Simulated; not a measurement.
**GeH₄S₂: single points with varied inputs**

Aim: run GeH₄S₂ under a spread of inputs, and see what each costs and gives.

Computed with an electronic-structure code, Gaussian basis. Level: the settings change from run to run.

## 1. The geometry

The structure was relaxed beforehand with PBE0-D4 in a triple-zeta def2 set.

SMILES `S[S][GeH3]`, 7 atoms, charge 0, spin multiplicity 1.

Atoms are counted from 1 here; the program's logs count them from 0.

Bond lengths: S1–S2 2.058 Å, S1–H4 1.347 Å, S2–Ge3 2.234 Å, Ge3–H5 1.536 Å, Ge3–H6 1.537 Å, Ge3–H7 1.534 Å. Angles: S2–S1–H4 98.3°, S1–S2–Ge3 99.3°, S2–Ge3–H5 108.7°, S2–Ge3–H6 106.1°, S2–Ge3–H7 109.0°, H5–Ge3–H6 111.0°, H5–Ge3–H7 110.6°, H6–Ge3–H7 111.4°.

## 2. BHLYP/STO-3G

This run has D3(BJ) dispersion.

The input, in.yaml:

```yaml
crystal:
  periodic: [false, false, false]
  atoms:
    - {symbol: S, position_ang: [-1.085225, -1.965066, 0.002530]}
    - {symbol: S, position_ang: [-1.418340, -0.000600, 0.518770]}
    - {symbol: Ge, position_ang: [0.646691, 0.803268, 0.233174]}
    - {symbol: H, position_ang: [-1.318008, -1.861572, -1.319993]}
    - {symbol: H, position_ang: [1.035965, 0.649871, -1.244506]}
    - {symbol: H, position_ang: [0.585733, 2.285835, 0.635240]}
    - {symbol: H, position_ang: [1.614585, 0.020363, 1.129084]}
basis:
  gaussian: {orbitals: STO-3G}
hamiltonian: {xc: {name: BHLYP}, dispersion: d3bj}
output: {forces: true}
```

On the command line:

```
dft run in.yaml --threads 2 --pin off --events-out ev --progress --plain --max-ram 4352MiB
```

The log of the run:

```text
Functional definition: BHLYP
  name "BHLYP"
  cite "Becke, J. Chem. Phys. 98, 1372 (1993) doi:10.1063/1.464304"
  cite "Becke, Phys. Rev. A 38, 3098 (1988) doi:10.1103/PhysRevA.38.3098"
  cite "Lee, Yang & Parr, Phys. Rev. B 37, 785 (1988) doi:10.1103/PhysRevB.37.785"
  parameter a = 0.5
  exchange = (1 - a)*b88_x + a*exact_x
  correlation = lyp_c
428 factors; integrals over basis functions are off by at most 2.4e-5 eV
mean field evaluation 1: about -77364.4456 eV, gradient 1.0e1 eV
mean field evaluation 2: about -77364.9100 eV, gradient 3.7e0 eV
mean field evaluation 4: about -77364.9713 eV, gradient 1.9e-1 eV
mean field evaluation 8: about -77364.9800 eV, gradient 6.0e-4 eV
mean field -77364.97999958 eV, -2843.1105751176 hartree, gradient 1.4e-5 eV, S^2 0.000000; 0 other end points of the search recorded, 0 dependent functions left out
the calculation of the forces begins
reference -77364.98011344 eV, -2843.1105793018 hartree; 34, 34 occupied and 6, 6 virtual orbitals, 428 factors
Total energy: -77365.27568124 eV, -2843.1214412184 hartree
Atom 0 at    -1.085225    -1.965066     0.002530 Å, force     0.151370    -1.043022    -0.004675 eV/Å
Atom 1 at    -1.418340    -0.000600     0.518770 Å, force     0.627465     1.079395    -0.006166 eV/Å
Atom 2 at     0.646691     0.803268     0.233174 Å, force     0.880444     0.580425    -0.070091 eV/Å
Atom 3 at    -1.318008    -1.861572    -1.319993 Å, force    -0.062940     0.150559    -0.121271 eV/Å
Atom 4 at     1.035965     0.649871    -1.244506 Å, force    -0.481542     0.254366     2.166136 eV/Å
Atom 5 at     0.585733     2.285835     0.635240 Å, force     0.212924    -2.217606    -0.630097 eV/Å
Atom 6 at     1.614585     0.020363     1.129084 Å, force    -1.327721     1.195883    -1.333836 eV/Å
Dipole moment:     0.164118     0.112897    -0.175760 e Å
```

It took 2.8 s on 2 threads of Intel Xeon at 2.50GHz, shared host.

Largest force 2.315 eV/Å, dipole 1.28 D.

## 3. RPBE/6-31G

Options: atoms shaken by 0.08 Å, finite nuclei, D3(BJ) dispersion, high accuracy.

The input, in.yaml:

```yaml
crystal:
  periodic: [false, false, false]
  atoms:
    - {symbol: S, position_ang: [-1.140777, -1.960380, 0.078189]}
    - {symbol: S, position_ang: [-1.491141, 0.145351, 0.558698]}
    - {symbol: Ge, position_ang: [0.625218, 0.864183, 0.228436]}
    - {symbol: H, position_ang: [-1.431261, -1.907117, -1.181811]}
    - {symbol: H, position_ang: [0.998995, 0.598968, -1.252252]}
    - {symbol: H, position_ang: [0.681026, 2.136812, 0.690529]}
    - {symbol: H, position_ang: [1.587204, 0.059968, 1.032998]}
basis:
  gaussian: {orbitals: 6-31G, nuclear_model: gaussian}
hamiltonian: {xc: {name: RPBE}, dispersion: d3bj}
accuracy: high
```

The command is unchanged.

The log of the run:

```text
Functional definition: RPBE
  name "RPBE"
  cite "Hammer, Hansen & Nørskov, Phys. Rev. B 59, 7413 (1999) doi:10.1103/PhysRevB.59.7413"
  cite "Perdew, Burke & Ernzerhof, Phys. Rev. Lett. 77, 3865 (1996) doi:10.1103/PhysRevLett.77.3865"
  parameter kappa = 0.804
  parameter beta = 0.06672455060314922
  exchange = rpbe_x(kappa = kappa, mu = beta*pi^2/3)
  correlation = pbe_c(beta = beta)
1309 factors; integrals over basis functions are off by at most 9.2e-9 eV
mean field evaluation 1: about -78235.7975 eV, gradient 1.8e1 eV
mean field evaluation 2: about -78235.9552 eV, gradient 1.8e1 eV
mean field evaluation 4: about -78236.5352 eV, gradient 1.9e0 eV
mean field evaluation 8: about -78236.5347 eV, gradient 5.9e-2 eV
mean field evaluation 16: about -78236.5347 eV, gradient 1.9e-6 eV
mean field -78236.53470034 eV, -2875.1396196097 hartree, gradient 8.0e-8 eV, S^2 0.000000; 0 other end points of the search recorded, 0 dependent functions left out
reference -78236.53470413 eV, -2875.1396197488 hartree; 34, 34 occupied and 29, 29 virtual orbitals, 1309 factors
Total energy: -78237.77339359 eV, -2875.1851407469 hartree
```

It took 6.5 s on 2 threads of Intel Xeon at 2.50GHz, shared host.

## 4. LC-wPBE/def2-SVP

This run has the search for lower states set to full.

The input, in.yaml:

```yaml
crystal:
  periodic: [false, false, false]
  atoms:
    - {symbol: S, position_ang: [-1.085225, -1.965066, 0.002530]}
    - {symbol: S, position_ang: [-1.418340, -0.000600, 0.518770]}
    - {symbol: Ge, position_ang: [0.646691, 0.803268, 0.233174]}
    - {symbol: H, position_ang: [-1.318008, -1.861572, -1.319993]}
    - {symbol: H, position_ang: [1.035965, 0.649871, -1.244506]}
    - {symbol: H, position_ang: [0.585733, 2.285835, 0.635240]}
    - {symbol: H, position_ang: [1.614585, 0.020363, 1.129084]}
basis:
  gaussian: {orbitals: def2-SVP}
hamiltonian: {xc: {name: LC-wPBE}}
scf: {lower_state_search: full}
output: {forces: true}
```

The command is unchanged.

The log of the run:

```text
Functional definition: LC-wPBE
  name "LC-wPBE"
  cite "Vydrov & Scuseria, J. Chem. Phys. 125, 234109 (2006) doi:10.1063/1.2409292"
  cite "Heyd & Scuseria, J. Chem. Phys. 120, 7274 (2004) doi:10.1063/1.1668634"
  cite "Ernzerhof & Perdew, J. Chem. Phys. 109, 3313 (1998) doi:10.1063/1.476928"
  cite "Perdew, Burke & Ernzerhof, Phys. Rev. Lett. 77, 3865 (1996) doi:10.1103/PhysRevLett.77.3865"
  parent pbe
  parameter omega = 0.4/bohr
  exchange = pbe_x_sr(omega) + exact_x_lr(omega)
  correlation = pbe_c
993 factors; their error is unknown
295 factors; integrals over basis functions are off by at most 2.0e-5 eV
mean field evaluation 1: about -78226.0330 eV, gradient 2.0e1 eV
mean field evaluation 2: about -78226.5996 eV, gradient 1.6e1 eV
mean field evaluation 4: about -78226.8641 eV, gradient 4.9e-1 eV
mean field evaluation 8: about -78226.7973 eV, gradient 1.1e-2 eV
mean field evaluation 16: about -78225.9651 eV, gradient 2.0e1 eV
mean field -78226.79731282 eV, -2874.7817772183 hartree, gradient 5.3e-5 eV, S^2 0.000000; 0 other end points of the search recorded, 0 dependent functions left out
the calculation of the forces begins
reference -78226.79731282 eV, -2874.7817772185 hartree; 34, 34 occupied and 54, 54 virtual orbitals, 993 factors
Total energy: -78226.79731282 eV, -2874.7817772185 hartree
Atom 0 at    -1.085225    -1.965066     0.002530 Å, force     0.062612    -0.164316    -0.010363 eV/Å
Atom 1 at    -1.418340    -0.000600     0.518770 Å, force     0.147309     0.239556    -0.001556 eV/Å
Atom 2 at     0.646691     0.803268     0.233174 Å, force    -0.026497    -0.022919     0.015608 eV/Å
Atom 3 at    -1.318008    -1.861572    -1.319993 Å, force    -0.019810     0.021672    -0.017228 eV/Å
Atom 4 at     1.035965     0.649871    -1.244506 Å, force    -0.048200     0.016367     0.151343 eV/Å
Atom 5 at     0.585733     2.285835     0.635240 Å, force    -0.005945    -0.174071    -0.047249 eV/Å
Atom 6 at     1.614585     0.020363     1.129084 Å, force    -0.109469     0.083711    -0.090557 eV/Å
Dipole moment:     0.263039     0.121643    -0.256950 e Å
```

It took 4.6 s on 2 threads of Intel Xeon at 2.50GHz, shared host.

Largest force 0.281 eV/Å, dipole 1.86 D.

## 5. wB97M-V/def2-TZVPP

Set apart from the defaults: unrestricted orbitals, atoms shaken by 0.03 Å.

The input, in.yaml:

```yaml
crystal:
  periodic: [false, false, false]
  atoms:
    - {symbol: S, position_ang: [-1.116620, -1.987218, -0.048025]}
    - {symbol: S, position_ang: [-1.453260, -0.008160, 0.553949]}
    - {symbol: Ge, position_ang: [0.630601, 0.765950, 0.201016]}
    - {symbol: H, position_ang: [-1.272973, -1.893461, -1.326376]}
    - {symbol: H, position_ang: [1.032347, 0.632987, -1.203982]}
    - {symbol: H, position_ang: [0.593684, 2.230593, 0.642378]}
    - {symbol: H, position_ang: [1.624412, 0.005274, 1.126235]}
basis:
  gaussian: {orbitals: def2-TZVPP}
magnetization: {spin_polarized: true, initial_magnetization: 0}
hamiltonian: {xc: {name: wB97M-V}}
output: {forces: true}
```

The command is unchanged.

The log of the run:

```text
Functional definition: wB97M-V
  name "wB97M-V"
  cite "Mardirossian & Head-Gordon, J. Chem. Phys. 144, 214110 (2016) doi:10.1063/1.4952647"
  cite "Becke, J. Chem. Phys. 107, 8554 (1997) doi:10.1063/1.475007"
  cite "Vydrov & Van Voorhis, J. Chem. Phys. 133, 244103 (2010) doi:10.1063/1.3521275"
  # Of w^i u^j: cxij and so on, Table III.
  parameter omega = 0.3/bohr
  parameter cx = 0.15
  parameter cx01 = 1.007
  parameter cx10 = 0.259
  parameter css00 = 0.443
  parameter css04 = -1.437
  parameter css10 = -4.535
  parameter css20 = -3.390
  parameter css43 = 4.278
  parameter cos00 = 1.000
  parameter cos10 = 1.358
  parameter cos20 = 2.924
  parameter cos21 = -8.812
  parameter cos60 = -1.390
  parameter cos61 = 9.142
  parameter b = 6.0
  parameter c = 0.01
  gx(w, u) = 1 - cx + cx01*u + cx10*w
  gss(w, u) = css00 + css04*u^4 + css10*w + css20*w^2 + css43*w^4*u^3
  gos(w, u) = cos00 + cos10*w + (cos20 + cos21*u)*w^2 + (cos60 + cos61*u)*w^6
  exchange = spin_sum(e_x_unif_sr(omega)*gx(b97_w, b97_u_x)) + cx*exact_x_sr(omega) + exact_x_lr(omega)
  correlation = spin_sum(e_c_pw_mod_same_spin*gss(b97_w, b97_u_same))
      + integral(e_c_pw_mod_opposite_spin*gos(b97_w_opposite, b97_u_opposite)) + vv10(b, c)
1204 factors; their error is unknown
235 factors; integrals over basis functions are off by at most 6.0e-6 eV
mean field evaluation 1: about -78249.8182 eV, gradient 1.4e1 eV
mean field evaluation 2: about -78250.2047 eV, gradient 1.2e1 eV
mean field evaluation 4: about -78250.4415 eV, gradient 4.6e-1 eV
mean field evaluation 8: about -78250.6109 eV, gradient 1.1e-2 eV
mean field evaluation 16: about -78250.6109 eV, gradient 8.1e-5 eV
mean field -78250.61089174 eV, -2875.6569101023 hartree, gradient 8.1e-5 eV, S^2 0.000000; 0 other end points of the search recorded, 0 dependent functions left out
the calculation of the forces begins
reference -78250.61093568 eV, -2875.6569117172 hartree; 34, 34 occupied and 154, 154 virtual orbitals, 1204 factors
Total energy: -78250.61093568 eV, -2875.6569117172 hartree
Atom 0 at    -1.116620    -1.987218    -0.048025 Å, force     0.197558     0.017463     1.767907 eV/Å
Atom 1 at    -1.453260    -0.008160     0.553949 Å, force     0.363663    -0.346182    -0.452109 eV/Å
Atom 2 at     0.630601     0.765950     0.201016 Å, force    -0.096159    -0.056243     1.680661 eV/Å
Atom 3 at    -1.272973    -1.893461    -1.326376 Å, force    -0.268518     0.365386    -1.467986 eV/Å
Atom 4 at     1.032347     0.632987    -1.203982 Å, force     0.191854    -0.157528    -1.160307 eV/Å
Atom 5 at     0.593684     2.230593     0.642378 Å, force    -0.043750     0.045443    -0.063973 eV/Å
Atom 6 at     1.624412     0.005274     1.126235 Å, force    -0.344648     0.131661    -0.304193 eV/Å
Dipole moment:     0.221372     0.114487    -0.241961 e Å
```

Run time: 45 s. Hardware: 2 threads of Intel Xeon at 2.50GHz, shared host; peak memory 0.95 GiB.

Largest force 1.779 eV/Å, dipole 1.67 D, ⟨S²⟩ 0.000.

## 6. BLYP/def2-mTZVP

This run has charge +1, multiplicity 2, coordinates scaled by 1.25.

The input, in.yaml:

```yaml
crystal:
  periodic: [false, false, false]
  atoms:
    - {symbol: S, position_ang: [-1.356531, -2.456333, 0.003163]}
    - {symbol: S, position_ang: [-1.772925, -0.000750, 0.648462]}
    - {symbol: Ge, position_ang: [0.808364, 1.004085, 0.291467]}
    - {symbol: H, position_ang: [-1.647510, -2.326965, -1.649991]}
    - {symbol: H, position_ang: [1.294956, 0.812339, -1.555632]}
    - {symbol: H, position_ang: [0.732166, 2.857294, 0.794051]}
    - {symbol: H, position_ang: [2.018231, 0.025454, 1.411355]}
basis:
  gaussian: {orbitals: def2-mTZVP}
total_charge: 1
magnetization: {spin_polarized: true, initial_magnetization: 1}
hamiltonian: {xc: {name: BLYP}}
```

Launched as before.

The log of the run:

```text
Functional definition: BLYP
  name "BLYP"
  cite "Becke, Phys. Rev. A 38, 3098 (1988) doi:10.1103/PhysRevA.38.3098"
  cite "Lee, Yang & Parr, Phys. Rev. B 37, 785 (1988) doi:10.1103/PhysRevB.37.785"
  parameter beta = 0.0042
  parameter a = 0.04918
  parameter b = 0.132
  parameter c = 0.2533
  parameter d = 0.349
  exchange = b88_x(beta = beta)
  correlation = lyp_c(a = a, b = b, c = c, d = d)
971 factors; their error is unknown
mean field evaluation 1: about -78239.5818 eV, gradient 2.6e1 eV
mean field evaluation 2: about -78181.7755 eV, gradient 7.0e1 eV
mean field evaluation 4: about -78240.6055 eV, gradient 1.7e1 eV
mean field evaluation 8: about -78241.6518 eV, gradient 1.4e1 eV
mean field evaluation 16: about -78243.1937 eV, gradient 2.3e-3 eV
mean field evaluation 32: about -78235.7781 eV, gradient 1.8e1 eV
mean field evaluation 64: about -78242.5981 eV, gradient 1.6e0 eV
mean field -78243.19372076 eV, -2875.3843340962 hartree, gradient 2.3e-5 eV, S^2 0.753504; 8 other end points of the search recorded, 0 dependent functions left out
reference -78243.19411605 eV, -2875.3843486231 hartree; 34, 33 occupied and 58, 59 virtual orbitals, 971 factors
Total energy: -78243.19411605 eV, -2875.3843486231 hartree
```

Run time: 17 s. Hardware: 2 threads of Intel Xeon at 2.50GHz, shared host.

⟨S²⟩ 0.754.

(Continued in part 2 of 2.)
